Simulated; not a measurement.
**TaHO (singlet): PBE0, B3LYP over a scan of the distance Ta1–O2, def2-SVP**

Aim: run TaHO (singlet) with these functionals over a scan of the distance Ta1–O2, and hold them against the top wave-function level at the same points.

Method: def2-SVP, all electrons in the functionals; program: unnamed code, Gaussian basis.

The runs, in order: PBE0, B3LYP, at 1.431 Å; 1.633 Å; 1.802 Å; 1.934 Å; 2.180 Å; 2.464 Å; 2.868 Å; 3.401 Å; 3.929 Å; 4.863 Å; 6.215 Å.

32 further runs of the same task are left out: 10 for a known fault of the program, 3 for a mislabelled method, 14 that didn't finish, 5 set aside as unsound or not needed.

## Step 1: What is computed

The geometry derives from a PBE0/def2-TZVP stationary point (not a proven minimum). One bond is set to the value named and the two fragments are kept rigid. No spin-orbit coupling is included. Elements past krypton take def2 core potentials.

3 atoms, charge 0, spin multiplicity 1.

Atoms are counted from 1 here; the program's logs count them from 0.

Bond lengths: Ta1–O2 1.802 Å, O2–H3 0.954 Å. Angles: Ta1–O2–H3 180.0°.

No dispersion term is added. B3LYP takes the VWN-RPA correlation.

The geometry shown and the zero of energy belong to the point 1.802 Å. The yardstick, UCCSD(T), and other wave-function levels (R restricted, U unrestricted, valence and pair active spaces) come from earlier runs.

## Step 2: PBE0, 1.431 Å

The input, in.yaml:

```yaml
crystal:
  periodic: [false, false, false]
  atoms:
    - {symbol: Ta, position_ang: [0.000000, 0.000000, 1.271867]}
    - {symbol: O, position_ang: [0.000000, 0.000000, -0.159133]}
    - {symbol: H, position_ang: [0.000000, 0.000000, -1.112733]}
basis:
  gaussian: {orbitals: def2-SVP}
magnetization: {spin_polarized: true, initial_magnetization: 0}
hamiltonian: {xc: {name: PBE0}}
output: {forces: true, orbitals: {seedname: orbitals}}
```

Run with:

```console
$ dft run in.yaml --threads 1 --pin off --events-out ev --progress --plain --max-ram 2393MiB
```

Log, shortened:

```text
Functional definition: PBE0
  name "PBE0"
  cite "Adamo & Barone, J. Chem. Phys. 110, 6158 (1999) doi:10.1063/1.478522"
  cite "Perdew, Burke & Ernzerhof, Phys. Rev. Lett. 77, 3865 (1996) doi:10.1103/PhysRevLett.77.3865"
  parent pbe
[...]
498 factors; integrals over basis functions are off by at most 9.7e-4 eV
[...]
mean field -3602.21592964 eV, -132.3789937447 hartree, gradient 1.1e-5 eV, S^2 1.000792; 7 other end points of the search recorded, 0 dependent functions left out
[...]
reference -3602.21595472 eV, -132.3789946661 hartree; 11, 11 occupied and 40, 40 virtual orbitals, 498 factors
Total energy: -3602.21595472 eV, -132.3789946661 hartree
Atom 0 at     0.000000     0.000000     1.271867 Å, force     0.000000     0.000000    38.881220 eV/Å
Atom 1 at     0.000000     0.000000    -0.159133 Å, force    -0.000000    -0.000000   -37.873314 eV/Å
Atom 2 at     0.000000     0.000000    -1.112733 Å, force     0.000000     0.000000    -1.007906 eV/Å
Dipole moment:     0.000000    -0.000000    -0.555469 e Å
```

Run time: 3.7 s. Hardware: 1 thread of Intel Xeon 6975P-C, shared host.

From the report: ⟨S²⟩ of the determinant 1.001 (pure singlet: 0.00). The determinant is far from a pure spin state, so its energy mixes those of several spin states (harmless only where they are near-degenerate, as at dissociation).

## Step 3: PBE0, 1.633 Å

The input, in.yaml:

```yaml
crystal:
  periodic: [false, false, false]
  atoms:
    - {symbol: Ta, position_ang: [0.000000, 0.000000, 1.406533]}
    - {symbol: O, position_ang: [0.000000, 0.000000, -0.226467]}
    - {symbol: H, position_ang: [0.000000, 0.000000, -1.180067]}
basis:
  gaussian: {orbitals: def2-SVP}
magnetization: {spin_polarized: true, initial_magnetization: 0}
hamiltonian: {xc: {name: PBE0}}
output: {orbitals: {seedname: orbitals}}
```

The command is unchanged.

Log, shortened:

```text
Functional definition: PBE0
  name "PBE0"
  cite "Adamo & Barone, J. Chem. Phys. 110, 6158 (1999) doi:10.1063/1.478522"
  cite "Perdew, Burke & Ernzerhof, Phys. Rev. Lett. 77, 3865 (1996) doi:10.1103/PhysRevLett.77.3865"
  parent pbe
[...]
531 factors; their error is unknown
[...]
mean field -3606.79171381 eV, -132.5471507114 hartree, gradient 1.4e-5 eV, S^2 1.000831; 9 other end points of the search recorded, 0 dependent functions left out
reference -3606.79173785 eV, -132.5471515948 hartree; 11, 11 occupied and 40, 40 virtual orbitals, 531 factors
Total energy: -3606.79173785 eV, -132.5471515948 hartree
```

Run time: 3.4 s. Hardware: 1 thread of Intel Xeon 6975P-C, shared host.

From the report: ⟨S²⟩ of the determinant 1.001 (pure singlet: 0.00). The determinant is far from a pure spin state, so its energy mixes those of several spin states (harmless only where they are near-degenerate, as at dissociation).

## Step 4: PBE0, 1.802 Å

The input, in.yaml:

```yaml
crystal:
  periodic: [false, false, false]
  atoms:
    - {symbol: Ta, position_ang: [0.000000, 0.000000, 1.519200]}
    - {symbol: O, position_ang: [0.000000, 0.000000, -0.282800]}
    - {symbol: H, position_ang: [0.000000, 0.000000, -1.236400]}
basis:
  gaussian: {orbitals: def2-SVP}
magnetization: {spin_polarized: true, initial_magnetization: 0}
hamiltonian: {xc: {name: PBE0}}
output: {orbitals: {seedname: orbitals}}
```

The command is unchanged.

Log, shortened:

```text
Functional definition: PBE0
  name "PBE0"
  cite "Adamo & Barone, J. Chem. Phys. 110, 6158 (1999) doi:10.1063/1.478522"
  cite "Perdew, Burke & Ernzerhof, Phys. Rev. Lett. 77, 3865 (1996) doi:10.1103/PhysRevLett.77.3865"
  parent pbe
[...]
531 factors; their error is unknown
[...]
mean field -3607.58682754 eV, -132.5763706019 hartree, gradient 7.6e-6 eV, S^2 1.000856; 8 other end points of the search recorded, 0 dependent functions left out
reference -3607.58685107 eV, -132.5763714667 hartree; 11, 11 occupied and 40, 40 virtual orbitals, 531 factors
Total energy: -3607.58685107 eV, -132.5763714667 hartree
```

It took 6 s on 1 thread of Intel Xeon 6975P-C, shared host.

From the report: ⟨S²⟩ of the determinant 1.001 (pure singlet: 0.00). The determinant is far from a pure spin state, so its energy mixes those of several spin states (harmless only where they are near-degenerate, as at dissociation).

## Step 5: PBE0, 1.934 Å

The input, in.yaml:

```yaml
crystal:
  periodic: [false, false, false]
  atoms:
    - {symbol: Ta, position_ang: [0.000000, 0.000000, 1.607200]}
    - {symbol: O, position_ang: [0.000000, 0.000000, -0.326800]}
    - {symbol: H, position_ang: [0.000000, 0.000000, -1.280400]}
basis:
  gaussian: {orbitals: def2-SVP}
magnetization: {spin_polarized: true, initial_magnetization: 0}
hamiltonian: {xc: {name: PBE0}}
output: {orbitals: {seedname: orbitals}}
```

The command is unchanged.

Log, shortened:

```text
Functional definition: PBE0
  name "PBE0"
  cite "Adamo & Barone, J. Chem. Phys. 110, 6158 (1999) doi:10.1063/1.478522"
  cite "Perdew, Burke & Ernzerhof, Phys. Rev. Lett. 77, 3865 (1996) doi:10.1103/PhysRevLett.77.3865"
  parent pbe
[...]
531 factors; their error is unknown
[...]
mean field -3607.35383905 eV, -132.5678084329 hartree, gradient 9.9e-6 eV, S^2 1.104774; 10 other end points of the search recorded, 0 dependent functions left out
reference -3607.35386276 eV, -132.5678093041 hartree; 11, 11 occupied and 40, 40 virtual orbitals, 531 factors
Total energy: -3607.35386276 eV, -132.5678093041 hartree
```

It took 12 s on 1 thread of Intel Xeon 6975P-C, shared host.

From the report: ⟨S²⟩ of the determinant 1.105 (pure singlet: 0.00). The determinant is far from a pure spin state, so its energy mixes those of several spin states (harmless only where they are near-degenerate, as at dissociation).

From 1.802 Å: +5.4 kcal/mol.

The fields below are evaluated on a grid from the run's orbitals.

Frontier orbitals at PBE0/def2-SVP (alpha spin), with the share of their density that lies nearest to each atom:

```
orbital  energy (eV)           lies on
 HOMO-1        -5.40  Ta1 92 %; O2 8 %
   HOMO        -5.07          Ta1 96 %
   LUMO        -1.86  Ta1 89 %; O2 9 %
```

ELF in a plane through or near 3 of the atoms.

Ten even steps from '0' (0.00) to '9' (0.98):
```
0000000000000001234555421000
0000000000000001346777753100
0000000000000001356788865310
0000000000001001246778876421
0000000000012211135677776531
0000000000124421113555555542
0000000133346752014553223443
0000002577678873147763101343
0000015789887773377786200233
0000016899984274581168300234
0000016899974274580068400234
0000015789887773388686200244
0000002567667862267752001343
0000000233346742135421012333
0000000000124421234421122332
0000000000011111355543223321
0000000000000001355543333210
0000000000000001355544322100
0000000000000001344443211000
0000000000000000122222100000
```
The map spans 8.4 Å across and 5.2 Å up, centred on the molecule. Atoms in the plane (x, y in Å): Ta1 (1.6, 0.0), O2 (-0.3, 0.0), H3 (-1.3, 0.0).

On the surface of density 0.002 e/bohr³ the electrostatic potential runs from -0.50 V near O2 to 2.65 V near Ta1.

The spin density lies nearest to Ta1 95 % (both signs).

## Step 6: PBE0, 2.180 Å

The input, in.yaml:

```yaml
crystal:
  periodic: [false, false, false]
  atoms:
    - {symbol: Ta, position_ang: [0.000000, 0.000000, 1.771200]}
    - {symbol: O, position_ang: [0.000000, 0.000000, -0.408800]}
    - {symbol: H, position_ang: [0.000000, 0.000000, -1.362400]}
basis:
  gaussian: {orbitals: def2-SVP}
magnetization: {spin_polarized: true, initial_magnetization: 0}
hamiltonian: {xc: {name: PBE0}}
output: {forces: true, orbitals: {seedname: orbitals}}
```

The command is unchanged.

Log, shortened:

```text
Functional definition: PBE0
  name "PBE0"
  cite "Adamo & Barone, J. Chem. Phys. 110, 6158 (1999) doi:10.1063/1.478522"
  cite "Perdew, Burke & Ernzerhof, Phys. Rev. Lett. 77, 3865 (1996) doi:10.1103/PhysRevLett.77.3865"
  parent pbe
[...]
498 factors; integrals over basis functions are off by at most 1.1e-3 eV
[...]
mean field -3606.24711990 eV, -132.5271372544 hartree, gradient 2.4e-8 eV, S^2 1.360030; 12 other end points of the search recorded, 0 dependent functions left out
[...]
WARN: the results are in doubt because the forces break the atoms' symmetry
Total energy: -3606.24714436 eV, -132.5271381530 hartree
Atom 0 at     0.000000     0.000000     1.771200 Å, force    -0.015060     0.016928    -5.202711 eV/Å
Atom 1 at     0.000000     0.000000    -0.408800 Å, force     0.049488    -0.055628     5.369593 eV/Å
Atom 2 at     0.000000     0.000000    -1.362400 Å, force    -0.034428     0.038699    -0.166882 eV/Å
Dipole moment:    -0.009000     0.010114     0.122397 e Å
In doubt: the forces break the atoms' symmetry
```

Run time: 12 s. Hardware: 1 thread of Intel Xeon 6975P-C, shared host.

From the report: ⟨S²⟩ of the determinant 1.360 (pure singlet: 0.00). The determinant is far from a pure spin state, so its energy mixes those of several spin states (harmless only where they are near-degenerate, as at dissociation). Mind the lines of doubt at the end of the log.

From 1.802 Å: +30.9 kcal/mol.

## Step 7: PBE0, 2.464 Å

The input, in.yaml:

```yaml
crystal:
  periodic: [false, false, false]
  atoms:
    - {symbol: Ta, position_ang: [0.000000, 0.000000, 1.960533]}
    - {symbol: O, position_ang: [0.000000, 0.000000, -0.503467]}
    - {symbol: H, position_ang: [0.000000, 0.000000, -1.457067]}
basis:
  gaussian: {orbitals: def2-SVP}
magnetization: {spin_polarized: true, initial_magnetization: 0}
hamiltonian: {xc: {name: PBE0}}
output: {forces: true, orbitals: {seedname: orbitals}}
```

The command is unchanged.

Log, shortened:

```text
Functional definition: PBE0
  name "PBE0"
  cite "Adamo & Barone, J. Chem. Phys. 110, 6158 (1999) doi:10.1063/1.478522"
  cite "Perdew, Burke & Ernzerhof, Phys. Rev. Lett. 77, 3865 (1996) doi:10.1103/PhysRevLett.77.3865"
  parent pbe
[...]
498 factors; integrals over basis functions are off by at most 1.1e-3 eV
[...]
mean field -3604.77762661 eV, -132.4731343718 hartree, gradient 7.8e-8 eV, S^2 1.534933; 12 other end points of the search recorded, 0 dependent functions left out
[...]
WARN: the results are in doubt because the forces break the atoms' symmetry
Total energy: -3604.77765120 eV, -132.4731352756 hartree
Atom 0 at     0.000000     0.000000     1.960533 Å, force    -0.019993     0.021226    -4.909111 eV/Å
Atom 1 at     0.000000     0.000000    -0.503467 Å, force     0.071654    -0.076072     5.200710 eV/Å
Atom 2 at     0.000000     0.000000    -1.457067 Å, force    -0.051661     0.054846    -0.291599 eV/Å
Dipole moment:    -0.013965     0.014824     0.444440 e Å
In doubt: the forces break the atoms' symmetry
```

It took 18 s on 1 thread of Intel Xeon 6975P-C, shared host.

From the report: ⟨S²⟩ of the determinant 1.535 (pure singlet: 0.00). The determinant is far from a pure spin state, so its energy mixes those of several spin states (harmless only where they are near-degenerate, as at dissociation). Mind the lines of doubt at the end of the log.

From 1.802 Å: +64.8 kcal/mol.

The fields below are evaluated on a grid from the run's orbitals.

Frontier orbitals at PBE0/def2-SVP (alpha spin), with the share of their density that lies nearest to each atom:

```
orbital  energy (eV)            lies on
 HOMO-1        -6.27  Ta1 89 %; O2 10 %
   HOMO        -6.06  Ta1 83 %; O2 15 %
   LUMO        -2.92   Ta1 92 %; O2 7 %
```

ELF in a plane through or near 3 of the atoms.

Ten even steps from '0' (0.00) to '9' (0.98):
```
0000000000000000001222211000
0000000000000000112445543100
0000000000000000123556665310
0000000000011100123556776520
0000000000013210123456777631
0000000001135531112345666631
0000000233357752012444455532
0000003677678873015776223332
0000006889877884048678211221
0000008899962574158028200111
0000008899953574168018200111
0000006889877874158677100111
0000003676678873136774001111
0000000233357752134442111211
0000000001135531233332223210
0000000000013210234444443310
0000000000011100234544443210
0000000000000000134454433100
0000000000000000122333321000
0000000000000000001122110000
```
The map spans 9.1 Å across and 5.2 Å up, centred on the molecule. Atoms in the plane (x, y in Å): Ta1 (2.0, 0.0), O2 (-0.5, 0.0), H3 (-1.5, 0.0).

log10 of the density (e/Å³) in the same plane.

Ten even steps from ' ' (-4.0) to '@' (1.3):
```
                        ......::::------------::::::....
                      ....::::::------======------::::..
                  ..::::----------============------::::
              ....::----============++++++++======--::::
              ..::----============++++++++++++====----::
            ..::--====++++++++++++++********++++====--::
          ..::--==++++********++++****####****++====----
          ..--==++****######********##%%%%##**++++==----
        ..::--++**####%%%%%%##****##%%%%%%%%**++++==----
        ..::==++**##%%%%@@%%##****##%%**##%%**++====----
        ..::==++**##%%%%@@%%##****##%%**##%%**++====----
        ..::--++**####%%%%%%##****##%%%%%%%%**++====----
          ..--==++****######********##%%%%##**++====----
          ..::--==++++********++++****####**++++====--::
            ..::--====++++++++++++++********++====----::
              ..::----============++++++++++======----::
              ....::----============++++++++====----::::
                  ..::::----------============------::::
                      ....::::::------====--------::::..
                        ......::::------------::::::....
```
The map spans 9.1 Å across and 5.2 Å up, centred on the molecule. Atoms in the plane (x, y in Å): Ta1 (2.0, 0.0), O2 (-0.5, 0.0), H3 (-1.5, 0.0).

On the surface of density 0.002 e/bohr³ the electrostatic potential runs from -1.61 V near O2 to 2.49 V near Ta1.

The spin density lies nearest to Ta1 95 % (both signs).

## Step 8: PBE0, 2.868 Å

The input, in.yaml:

```yaml
crystal:
  periodic: [false, false, false]
  atoms:
    - {symbol: Ta, position_ang: [0.000000, 0.000000, 2.229867]}
    - {symbol: O, position_ang: [0.000000, 0.000000, -0.638133]}
    - {symbol: H, position_ang: [0.000000, 0.000000, -1.591733]}
basis:
  gaussian: {orbitals: def2-SVP}
magnetization: {spin_polarized: true, initial_magnetization: 0}
hamiltonian: {xc: {name: PBE0}}
output: {forces: true, orbitals: {seedname: orbitals}}
```

The command is unchanged.

Log:

```text
Functional definition: PBE0
  name "PBE0"
  cite "Adamo & Barone, J. Chem. Phys. 110, 6158 (1999) doi:10.1063/1.478522"
  cite "Perdew, Burke & Ernzerhof, Phys. Rev. Lett. 77, 3865 (1996) doi:10.1103/PhysRevLett.77.3865"
  parent pbe
  parameter a = 0.25
  parameter kappa = 0.804
  parameter beta = 0.06672455060314922
  exchange = (1 - a)*pbe_x(kappa = kappa, mu = beta*pi^2/3) + a*exact_x
  correlation = pbe_c(beta = beta)
498 factors; integrals over basis functions are off by at most 1.1e-3 eV
mean field evaluation 1: about -3593.2361 eV, gradient 4.3e1 eV
mean field evaluation 2: about -3284.6839 eV, gradient 1.3e2 eV
mean field evaluation 4: about -3600.8252 eV, gradient 1.5e1 eV
mean field evaluation 8: about -3601.9217 eV, gradient 1.1e-1 eV
mean field evaluation 16: about -3601.9784 eV, gradient 7.9e-3 eV
mean field evaluation 32: about -3602.1150 eV, gradient 9.1e-1 eV
mean field evaluation 64: about -3603.2648 eV, gradient 2.5e-5 eV
mean field evaluation 96: about -3603.1962 eV, gradient 1.6e-1 eV
mean field evaluation 128: about -3603.2240 eV, gradient 6.8e-1 eV
mean field evaluation 160: about -3602.6707 eV, gradient 2.9e-1 eV
mean field evaluation 192: about -3602.6972 eV, gradient 9.1e-1 eV
mean field evaluation 224: about -3602.6161 eV, gradient 1.3e-1 eV
mean field evaluation 256: about -3601.9784 eV, gradient 6.4e-6 eV
mean field evaluation 288: about -3603.1453 eV, gradient 9.5e-1 eV
mean field evaluation 320: about -3603.1534 eV, gradient 3.8e-1 eV
mean field evaluation 352: about -3603.0400 eV, gradient 2.8e0 eV
mean field -3603.26477961 eV, -132.4175382701 hartree, gradient 2.3e-6 eV, S^2 1.948554; 15 other end points of the search recorded, 0 dependent functions left out
the calculation of the forces begins
reference -3603.26480391 eV, -132.4175391630 hartree; 11, 11 occupied and 40, 40 virtual orbitals, 498 factors
Total energy: -3603.26480391 eV, -132.4175391630 hartree
Atom 0 at     0.000000     0.000000     2.229867 Å, force    -0.000000    -0.000000    -2.259179 eV/Å
Atom 1 at     0.000000     0.000000    -0.638133 Å, force     0.000000     0.000000     2.949188 eV/Å
Atom 2 at     0.000000     0.000000    -1.591733 Å, force    -0.000000    -0.000000    -0.690009 eV/Å
Dipole moment:     0.000000    -0.000000     0.271990 e Å
```

It took 20 s on 1 thread of Intel Xeon 6975P-C, shared host.

From the report: ⟨S²⟩ of the determinant 1.949 (pure singlet: 0.00). The determinant is far from a pure spin state, so its energy mixes those of several spin states (harmless only where they are near-degenerate, as at dissociation).

From 1.802 Å: +99.7 kcal/mol.

(Part 1 of 3 ends here.)
